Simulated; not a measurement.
# C₃H₃I: one molecule under many settings

How do the results and run time of C₃H₃I respond when the settings are drawn wide?

The runs use an electronic-structure code, Gaussian basis; the settings change from run to run.

### 1 The geometry

The structure was relaxed beforehand with PBE0-D4 in a triple-zeta def2 set. I takes a core potential in def2 sets; no spin-orbit term is included.

SMILES `IC1C=C1`, 7 atoms, charge 0, spin multiplicity 1.

Atoms are counted from 1 here; the program's logs count them from 0.

Bond lengths: I1–C2 2.177 Å, C2–C3 1.462 Å, C2–C4 1.462 Å, C2–H5 1.085 Å, C3–C4 1.296 Å, C3–H6 1.076 Å, C4–H7 1.076 Å. Angles: I1–C2–C3 120.5°, I1–C2–C4 120.5°, I1–C2–H5 106.5°, C3–C2–C4 52.6°, C3–C2–H5 124.4°, C4–C2–H5 124.4°, C2–C3–C4 63.7°, C2–C3–H6 145.7°, C4–C3–H6 150.5°, C2–C4–C3 63.7°, C2–C4–H7 145.7°, C3–C4–H7 150.5°.

### 2 HSE06/def2-SVPD

This run has charge +1, multiplicity 2, atoms shaken by 0.15 Å, a point charge of 0.50 e beside it, D3(BJ) with three-body dispersion, high accuracy.

Input file in.yaml:

```yaml
crystal:
  periodic: [false, false, false]
  atoms:
    - {symbol: I, position_ang: [-2.205563, -0.246536, -0.954430]}
    - {symbol: C, position_ang: [-0.419295, 0.246954, -0.888544]}
    - {symbol: C, position_ang: [0.011240, 0.623634, 0.735187]}
    - {symbol: C, position_ang: [0.536632, -0.776629, 0.127716]}
    - {symbol: H, position_ang: [0.456946, 0.753743, -1.527482]}
    - {symbol: H, position_ang: [0.063552, 1.362645, 1.651879]}
    - {symbol: H, position_ang: [1.051051, -1.455862, 0.636968]}
basis:
  gaussian: {orbitals: def2-SVPD, point_charges: [{charge: 0.50, position_ang: [5.051, 0.299, -0.766]}]}
total_charge: 1
magnetization: {spin_polarized: true, initial_magnetization: 1}
hamiltonian: {xc: {name: HSE06}, dispersion: d3bjatm}
accuracy: high
```

Run with:

```
$ dft run in.yaml --threads 2 --pin off --events-out ev --progress --plain --max-ram 4352MiB
```

The log of the run:

```text
Functional definition: HSE06
  name "HSE06"
  cite "Heyd, Scuseria & Ernzerhof, J. Chem. Phys. 118, 8207 (2003) doi:10.1063/1.1564060"
  cite "Krukau, Vydrov, Izmaylov & Scuseria, J. Chem. Phys. 125, 224106 (2006) doi:10.1063/1.2404663"
  cite "Heyd & Scuseria, J. Chem. Phys. 120, 7274 (2004) doi:10.1063/1.1668634"
  cite "Ernzerhof & Perdew, J. Chem. Phys. 109, 3313 (1998) doi:10.1063/1.476928"
  cite "Perdew, Burke & Ernzerhof, Phys. Rev. Lett. 77, 3865 (1996) doi:10.1103/PhysRevLett.77.3865"
  parent pbe
  parameter a = 0.25
  parameter omega = 0.11/bohr
  # The whole range is PBE's own exchange, as in plane waves. The composition of these papers is wPBEh.
  exchange = pbe_x - a*pbe_x_sr(omega) + a*exact_x_sr(omega)
  correlation = pbe_c
2569 factors; integrals over basis functions are off by at most 3.4e-9 eV
158 factors; integrals over basis functions are off by at most 1.2e-9 eV
mean field evaluation 1: about -11219.9144 eV, gradient 5.3e1 eV
mean field evaluation 2: about -11100.2789 eV, gradient 1.3e2 eV
mean field evaluation 4: about -11231.8463 eV, gradient 2.9e1 eV
mean field evaluation 8: about -11237.2639 eV, gradient 5.0e-1 eV
mean field evaluation 16: about -11237.3910 eV, gradient 1.2e-2 eV
mean field evaluation 32: about -11237.3910 eV, gradient 1.3e-5 eV
mean field -11237.39096854 eV, -412.9665011167 hartree, gradient 6.0e-8 eV, S^2 0.759529; 5 other end points of the search recorded, 0 dependent functions left out
reference -11237.39097438 eV, -412.9665013311 hartree; 23, 22 occupied and 96, 97 virtual orbitals, 2569 factors
Total energy: -11237.50559077 eV, -412.9707134058 hartree
```

Run time: 21 s. Hardware: 2 threads of Arm Neoverse V1, shared host; peak memory 0.77 GiB.

⟨S²⟩ 0.760.

### 3 BLYP/def2-mTZVP

This run has coordinates scaled by 1.12, D3(BJ) dispersion.

Input file in.yaml:

```yaml
crystal:
  periodic: [false, false, false]
  atoms:
    - {symbol: I, position_ang: [-2.474407, -0.332433, -1.217160]}
    - {symbol: C, position_ang: [-0.154674, 0.191332, -0.679352]}
    - {symbol: C, position_ang: [0.280003, 0.556018, 0.857120]}
    - {symbol: C, position_ang: [0.688368, -0.747385, 0.365058]}
    - {symbol: H, position_ang: [0.319355, 0.713398, -1.668811]}
    - {symbol: H, position_ang: [0.205552, 1.365311, 1.747711]}
    - {symbol: H, position_ang: [1.204236, -1.822289, 0.544249]}
basis:
  gaussian: {orbitals: def2-mTZVP}
hamiltonian: {xc: {name: BLYP}, dispersion: d3bj}
```

Launched as before.

The log of the run:

```text
Functional definition: BLYP
  name "BLYP"
  cite "Becke, Phys. Rev. A 38, 3098 (1988) doi:10.1103/PhysRevA.38.3098"
  cite "Lee, Yang & Parr, Phys. Rev. B 37, 785 (1988) doi:10.1103/PhysRevB.37.785"
  parameter beta = 0.0042
  parameter a = 0.04918
  parameter b = 0.132
  parameter c = 0.2533
  parameter d = 0.349
  exchange = b88_x(beta = beta)
  correlation = lyp_c(a = a, b = b, c = c, d = d)
997 factors; their error is unknown
mean field evaluation 1: about -11241.7365 eV, gradient 6.0e1 eV
mean field evaluation 2: about -11206.1861 eV, gradient 1.2e2 eV
mean field evaluation 4: about -11252.0127 eV, gradient 4.1e0 eV
mean field evaluation 8: about -11252.0590 eV, gradient 1.8e-1 eV
mean field evaluation 16: about -11252.0300 eV, gradient 5.4e-4 eV
mean field -11252.02995739 eV, -413.5044740343 hartree, gradient 2.5e-5 eV, S^2 0.000000; 0 other end points of the search recorded, 0 dependent functions left out
reference -11252.03029898 eV, -413.5044865874 hartree; 23, 23 occupied and 79, 79 virtual orbitals, 997 factors
Total energy: -11252.34876240 eV, -413.5161899021 hartree
```

Wall time 1.2 s (2 threads of Arm Neoverse V1, shared host).

### 4 revPBE0/def2-TZVPD

Options: atoms shaken by 0.03 Å, D3(BJ) with three-body dispersion.

Input file in.yaml:

```yaml
crystal:
  periodic: [false, false, false]
  atoms:
    - {symbol: I, position_ang: [-2.238903, -0.241811, -1.095108]}
    - {symbol: C, position_ang: [-0.139597, 0.155873, -0.584958]}
    - {symbol: C, position_ang: [0.254210, 0.495448, 0.767565]}
    - {symbol: C, position_ang: [0.582446, -0.691863, 0.275378]}
    - {symbol: H, position_ang: [0.290918, 0.619966, -1.505417]}
    - {symbol: H, position_ang: [0.213046, 1.202234, 1.558983]}
    - {symbol: H, position_ang: [1.060661, -1.626879, 0.486262]}
basis:
  gaussian: {orbitals: def2-TZVPD}
hamiltonian: {xc: {name: revPBE0}, dispersion: d3bjatm}
output: {forces: true}
```

The command is unchanged.

The log of the run, shortened:

```text
Functional definition: revPBE0
  name "revPBE0"
  cite "Zhang & Yang, Phys. Rev. Lett. 80, 890 (1998) doi:10.1103/PhysRevLett.80.890"
  cite "Adamo & Barone, J. Chem. Phys. 110, 6158 (1999) doi:10.1063/1.478522"
  cite "Perdew, Burke & Ernzerhof, Phys. Rev. Lett. 77, 3865 (1996) doi:10.1103/PhysRevLett.77.3865"
[...]
1134 factors; their error is unknown
[...]
mean field -11259.48116894 eV, -413.7783010083 hartree, gradient 2.9e-5 eV, S^2 0.000000; 0 other end points of the search recorded, 0 dependent functions left out
[...]
reference -11259.48121717 eV, -413.7783027805 hartree; 23, 23 occupied and 174, 174 virtual orbitals, 1134 factors
Total energy: -11259.82855269 eV, -413.7910671254 hartree
Atom 0 at    -2.238903    -0.241811    -1.095108 Å, force    -0.112786    -0.050191     0.006803 eV/Å
Atom 1 at    -0.139597     0.155873    -0.584958 Å, force    -0.418379     1.416712    -2.385810 eV/Å
Atom 2 at     0.254210     0.495448     0.767565 Å, force     0.433396    -1.737997    -0.727641 eV/Å
Atom 3 at     0.582446    -0.691863     0.275378 Å, force     0.541171     0.638234     2.186829 eV/Å
Atom 4 at     0.290918     0.619966    -1.505417 Å, force    -0.438955    -0.325849     0.735720 eV/Å
Atom 5 at     0.213046     1.202234     1.558983 Å, force    -0.007740     0.350199     0.372315 eV/Å
Atom 6 at     1.060661    -1.626879     0.486262 Å, force     0.003293    -0.291108    -0.188216 eV/Å
Dipole moment:     0.608005     0.054264     0.329249 e Å
```

Run time: 5.5 s. Hardware: 2 threads of Arm Neoverse V1, shared host.

Largest force 2.806 eV/Å, dipole 3.33 D.

### 5 B2GP-PLYP/STO-3G

Options: a point charge of 2.00 e beside it.

Input file in.yaml:

```yaml
crystal:
  periodic: [false, false, false]
  atoms:
    - {symbol: I, position_ang: [-2.209292, -0.296815, -1.086750]}
    - {symbol: C, position_ang: [-0.138102, 0.170832, -0.606564]}
    - {symbol: C, position_ang: [0.250003, 0.496445, 0.765286]}
    - {symbol: C, position_ang: [0.614615, -0.667308, 0.325945]}
    - {symbol: H, position_ang: [0.285138, 0.636963, -1.490009]}
    - {symbol: H, position_ang: [0.183528, 1.219028, 1.560456]}
    - {symbol: H, position_ang: [1.075210, -1.627043, 0.485937]}
basis:
  gaussian: {orbitals: STO-3G, point_charges: [{charge: 2.00, position_ang: [3.668, -0.791, -0.462]}]}
hamiltonian: {xc: {name: B2GP-PLYP}}
```

Same command.

The log of the run, shortened:

```text
Functional definition: B2GP-PLYP
  name "B2GP-PLYP"
  cite "Karton, Tarnopolsky, Lamère, Schatz & Martin, J. Phys. Chem. A 112, 12868 (2008) doi:10.1021/jp801805p"
  cite "Becke, Phys. Rev. A 38, 3098 (1988) doi:10.1103/PhysRevA.38.3098"
  cite "Lee, Yang & Parr, Phys. Rev. B 37, 785 (1988) doi:10.1103/PhysRevB.37.785"
[...]
535 factors; integrals over basis functions are off by at most 3.6e-5 eV
[...]
mean field -189566.44683796 eV, -6966.4384285425 hartree, gradient 1.4e-6 eV, S^2 0.000000; 0 other end points of the search recorded, 0 dependent functions left out
21 core orbitals not correlated: weight in the atoms' cores, before any rotation towards them, 1.000 or more for the frozen orbitals, at most 0.000 for the correlated occupied ones
reference -189566.44692233 eV, -6966.4384316431 hartree; 16, 16 occupied and 8, 8 virtual orbitals, 535 factors
second order -6.14583419 eV of doubles, -0.00000000 eV of singles
Total energy: -189568.65942264 eV, -6966.5197395297 hartree
```

It took 1.1 s on 2 threads of Arm Neoverse V1, shared host.

### 6 wB97X-V/STO-3G

This run has atoms shaken by 0.15 Å, the search for lower states set to light.

Input file in.yaml:

```yaml
crystal:
  periodic: [false, false, false]
  atoms:
    - {symbol: I, position_ang: [-2.136751, -0.203934, -1.366188]}
    - {symbol: C, position_ang: [-0.173876, 0.234899, -0.688936]}
    - {symbol: C, position_ang: [-0.056880, 0.542248, 0.794387]}
    - {symbol: C, position_ang: [0.368724, -0.751073, 0.212535]}
    - {symbol: H, position_ang: [0.253452, 0.705818, -1.579301]}
    - {symbol: H, position_ang: [0.233765, 1.039370, 1.201569]}
    - {symbol: H, position_ang: [1.032167, -1.728192, 0.366135]}
basis:
  gaussian: {orbitals: STO-3G}
hamiltonian: {xc: {name: wB97X-V}}
scf: {lower_state_search: light}
output: {forces: true}
```

Launched as before.

The log of the run, shortened:

```text
Functional definition: wB97X-V
  name "wB97X-V"
  cite "Mardirossian & Head-Gordon, Phys. Chem. Chem. Phys. 16, 9904 (2014) doi:10.1039/C3CP54374A"
  cite "Becke, J. Chem. Phys. 107, 8554 (1997) doi:10.1063/1.475007"
  cite "Vydrov & Van Voorhis, J. Chem. Phys. 133, 244103 (2010) doi:10.1063/1.3521275"
[...]
      + integral(e_c_pw_opposite_spin*poly(b97_u_opposite, cos0, cos1)) + vv10(b, c)
536 factors; integrals over basis functions are off by at most 3.1e-5 eV
148 factors; integrals over basis functions are off by at most 1.3e-6 eV
[...]
mean field -189576.03737033 eV, -6966.7908741063 hartree, gradient 9.5e-6 eV, S^2 0.000000; 0 other end points of the search recorded, 0 dependent functions left out
[...]
reference -189576.03736933 eV, -6966.7908740696 hartree; 37, 37 occupied and 8, 8 virtual orbitals, 536 factors
Total energy: -189576.03736933 eV, -6966.7908740696 hartree
Atom 0 at    -2.136751    -0.203934    -1.366188 Å, force    -1.590396    -0.122208    -0.787424 eV/Å
Atom 1 at    -0.173876     0.234899    -0.688936 Å, force    -2.693671     0.611194    -0.987861 eV/Å
Atom 2 at    -0.056880     0.542248     0.794387 Å, force   -17.054993   -44.415444   -35.045130 eV/Å
Atom 3 at     0.368724    -0.751073     0.212535 Å, force     1.125290     3.410843     5.232619 eV/Å
Atom 4 at     0.253452     0.705818    -1.579301 Å, force     1.361454     0.303294     0.414046 eV/Å
Atom 5 at     0.233765     1.039370     1.201569 Å, force    20.772743    37.641168    31.603723 eV/Å
Atom 6 at     1.032167    -1.728192     0.366135 Å, force    -1.920427     2.571154    -0.429973 eV/Å
Dipole moment:     0.599370    -0.104213     0.124505 e Å
```

It took 3.8 s on 2 threads of Arm Neoverse V1, shared host.

Largest force 59.091 eV/Å, dipole 2.98 D.

### 7 wB97/def2-TZVPD

Input file in.yaml:

```yaml
crystal:
  periodic: [false, false, false]
  atoms:
    - {symbol: I, position_ang: [-2.209292, -0.296815, -1.086750]}
    - {symbol: C, position_ang: [-0.138102, 0.170832, -0.606564]}
    - {symbol: C, position_ang: [0.250003, 0.496445, 0.765286]}
    - {symbol: C, position_ang: [0.614615, -0.667308, 0.325945]}
    - {symbol: H, position_ang: [0.285138, 0.636963, -1.490009]}
    - {symbol: H, position_ang: [0.183528, 1.219028, 1.560456]}
    - {symbol: H, position_ang: [1.075210, -1.627043, 0.485937]}
basis:
  gaussian: {orbitals: def2-TZVPD}
hamiltonian: {xc: {name: wB97}}
output: {forces: true}
```

Launched as before.

The log of the run, shortened:

```text
Functional definition: wB97
  name "wB97"
  cite "Chai & Head-Gordon, J. Chem. Phys. 128, 084106 (2008) doi:10.1063/1.2834918"
  cite "Becke, J. Chem. Phys. 107, 8554 (1997) doi:10.1063/1.475007"
[...]
  # The coefficients of nought are those of the uniform gas.
[...]
      + integral(e_c_pw_opposite_spin*poly(b97_u_opposite, 1, cos1, cos2, cos3, cos4))
1089 factors; their error is unknown
468 factors; integrals over basis functions are off by at most 3.3e-5 eV
[...]
mean field -11259.95983547 eV, -413.7958916786 hartree, gradient 2.7e-5 eV, S^2 0.000000; 0 other end points of the search recorded, 0 dependent functions left out
[...]
reference -11259.95982480 eV, -413.7958912867 hartree; 23, 23 occupied and 174, 174 virtual orbitals, 1089 factors
Total energy: -11259.95982480 eV, -413.7958912867 hartree
Atom 0 at    -2.209292    -0.296815    -1.086750 Å, force     0.267098     0.052460     0.082731 eV/Å
Atom 1 at    -0.138102     0.170832    -0.606564 Å, force    -0.475890    -0.036168    -0.299091 eV/Å
Atom 2 at     0.250003     0.496445     0.765286 Å, force     0.071987    -0.099252     0.081927 eV/Å
Atom 3 at     0.614615    -0.667308     0.325945 Å, force     0.025970     0.047307     0.136746 eV/Å
Atom 4 at     0.285138     0.636963    -1.490009 Å, force     0.084048     0.028968    -0.007005 eV/Å
Atom 5 at     0.183528     1.219028     1.560456 Å, force     0.002763     0.037187     0.015026 eV/Å
Atom 6 at     1.075210    -1.627043     0.485937 Å, force     0.024023    -0.030502    -0.010333 eV/Å
Dipole moment:     0.532529     0.057503     0.289616 e Å
```

It took 13 s on 2 threads of Arm Neoverse V1, shared host.

Largest force 0.563 eV/Å, dipole 2.92 D.

### 8 RPBE/def2-TZVPP

Set apart from the defaults: finite nuclei, D4 dispersion.

Edit in.yaml of step 7 so:

```diff
@@ -11,4 +11,3 @@
 basis:
-  gaussian: {orbitals: def2-TZVPD}
-hamiltonian: {xc: {name: wB97}}
-output: {forces: true}
+  gaussian: {orbitals: def2-TZVPP, nuclear_model: gaussian}
+hamiltonian: {xc: {name: RPBE}, dispersion: d4}
```

Launched as before.

The log of the run:

```text
Functional definition: RPBE
  name "RPBE"
  cite "Hammer, Hansen & Nørskov, Phys. Rev. B 59, 7413 (1999) doi:10.1103/PhysRevB.59.7413"
  cite "Perdew, Burke & Ernzerhof, Phys. Rev. Lett. 77, 3865 (1996) doi:10.1103/PhysRevLett.77.3865"
  parameter kappa = 0.804
  parameter beta = 0.06672455060314922
  exchange = rpbe_x(kappa = kappa, mu = beta*pi^2/3)
  correlation = pbe_c(beta = beta)
1084 factors; their error is unknown
mean field evaluation 1: about -11244.8851 eV, gradient 8.0e1 eV
mean field evaluation 2: about -11144.3709 eV, gradient 1.9e2 eV
mean field evaluation 4: about -11260.8901 eV, gradient 1.7e1 eV
mean field evaluation 8: about -11261.4745 eV, gradient 2.5e-1 eV
mean field evaluation 16: about -11261.4486 eV, gradient 1.2e-3 eV
mean field -11261.44861664 eV, -413.8506033774 hartree, gradient 5.4e-5 eV, S^2 0.000000; 0 other end points of the search recorded, 0 dependent functions left out
reference -11261.44865238 eV, -413.8506046909 hartree; 23, 23 occupied and 162, 162 virtual orbitals, 1084 factors
Total energy: -11262.01494504 eV, -413.8714155623 hartree
```

It took 2.2 s on 2 threads of Arm Neoverse V1, shared host.

### 9 B2GP-PLYP/def2-TZVPD

Set apart from the defaults: finite nuclei.

Edit in.yaml of step 8 so:

```diff
@@ -11,3 +11,3 @@
 basis:
-  gaussian: {orbitals: def2-TZVPP, nuclear_model: gaussian}
-hamiltonian: {xc: {name: RPBE}, dispersion: d4}
+  gaussian: {orbitals: def2-TZVPD, nuclear_model: gaussian}
+hamiltonian: {xc: {name: B2GP-PLYP}}
```

Launched as before.

The log of the run, shortened:

```text
Functional definition: B2GP-PLYP
  name "B2GP-PLYP"
  cite "Karton, Tarnopolsky, Lamère, Schatz & Martin, J. Phys. Chem. A 112, 12868 (2008) doi:10.1021/jp801805p"
  cite "Becke, Phys. Rev. A 38, 3098 (1988) doi:10.1103/PhysRevA.38.3098"
  cite "Lee, Yang & Parr, Phys. Rev. B 37, 785 (1988) doi:10.1103/PhysRevB.37.785"
[...]
1451 factors; integrals over basis functions are off by at most 8.8e-4 eV
[...]
mean field -11239.29518701 eV, -413.0364798549 hartree, gradient 4.6e-6 eV, S^2 0.000000; 0 other end points of the search recorded, 0 dependent functions left out
7 core orbitals not correlated: weight in the atoms' cores, before any rotation towards them, 1.000 or more for the frozen orbitals, at most 0.000 for the correlated occupied ones
reference -11239.29530427 eV, -413.0364841641 hartree; 16, 16 occupied and 174, 174 virtual orbitals, 1451 factors
second order -29.91795440 eV of doubles, -0.00000000 eV of singles
Total energy: -11250.06576786 eV, -413.4322914003 hartree
```

Wall time 8 s (2 threads of Arm Neoverse V1, shared host); peak memory 0.53 GiB.

### 10 SVWN5/def2-TZVP

Options: coordinates scaled by 1.12, high accuracy, the search for lower states set to off.

Input file in.yaml:

```yaml
crystal:
  periodic: [false, false, false]
  atoms:
    - {symbol: I, position_ang: [-2.474407, -0.332433, -1.217160]}
    - {symbol: C, position_ang: [-0.154674, 0.191332, -0.679352]}
    - {symbol: C, position_ang: [0.280003, 0.556018, 0.857120]}
    - {symbol: C, position_ang: [0.688368, -0.747385, 0.365058]}
    - {symbol: H, position_ang: [0.319355, 0.713398, -1.668811]}
    - {symbol: H, position_ang: [0.205552, 1.365311, 1.747711]}
    - {symbol: H, position_ang: [1.204236, -1.822289, 0.544249]}
basis:
  gaussian: {orbitals: def2-TZVP}
hamiltonian: {xc: {name: SVWN5}}
accuracy: high
scf: {lower_state_search: off}
```

Launched as before.

The log of the run, shortened:

```text
Functional definition: SVWN5
  name "SVWN5"
  cite "Dirac, Proc. Camb. Phil. Soc. 26, 376 (1930) doi:10.1017/S0305004100016108"
  cite "Slater, Phys. Rev. 81, 385 (1951) doi:10.1103/PhysRev.81.385"
  cite "Vosko, Wilk & Nusair, Can. J. Phys. 58, 1200 (1980) doi:10.1139/p80-159"
[...]
2907 factors; integrals over basis functions are off by at most 4.4e-9 eV
[...]
mean field -11216.96217176 eV, -412.2157566820 hartree, gradient 5.8e-8 eV, S^2 0.000000; 0 other end points of the search recorded, 0 dependent functions left out
reference -11216.96217499 eV, -412.2157568009 hartree; 23, 23 occupied and 138, 138 virtual orbitals, 2907 factors
Total energy: -11216.96217499 eV, -412.2157568009 hartree
Checks for a lower state left out: stability, starts, cluster_reference, orbital_swaps, neighbouring_geometries, increment
```

It took 5.5 s on 2 threads of Arm Neoverse V1, shared host; peak memory 0.47 GiB.

### 11 All runs side by side

| level | charge | multiplicity | geometry | functions | energy (eV) | time |
| --- | --- | --- | --- | --- | --- | --- |
| HSE06/def2-SVPD | 1 | 2 | shaken, point charge | 119 | -11237.506 | 21 s |
| BLYP/def2-mTZVP | 0 | 1 | scaled | 102 | -11252.349 | 1.2 s |
| revPBE0/def2-TZVPD | 0 | 1 | shaken | 197 | -11259.829 | 5.5 s |
| B2GP-PLYP/STO-3G | 0 | 1 | relaxed, point charge | 45 | -189568.659 | 1.1 s |
| wB97X-V/STO-3G | 0 | 1 | shaken | 45 | -189576.037 | 3.8 s |
| wB97/def2-TZVPD | 0 | 1 | relaxed | 197 | -11259.960 | 13 s |
| RPBE/def2-TZVPP | 0 | 1 | relaxed | 185 | -11262.015 | 2.2 s |
| B2GP-PLYP/def2-TZVPD | 0 | 1 | relaxed | 197 | -11250.066 | 8 s |
| SVWN5/def2-TZVP | 0 | 1 | scaled | 161 | -11216.962 | 5.5 s |

### 12 Outcome

| quantity | value |
| --- | --- |
| runs | 9 |
| quickest | B2GP-PLYP/STO-3G, 1.1 s |
| slowest | HSE06/def2-SVPD, 21 s |
| spread of total energies, same state and geometry | 11.9 eV |

What this shows: Run time spans a factor of 18, from B2GP-PLYP/STO-3G to HSE06/def2-SVPD. The jobs differ in tasks and options as well as level. At the PBE0-D4/def2-TZVP geometry and in the same state, runs without warnings or point charges leave forces up to 0.56 eV/Å (wB97/def2-TZVPD), against 59.1 eV/Å where the atoms were moved.
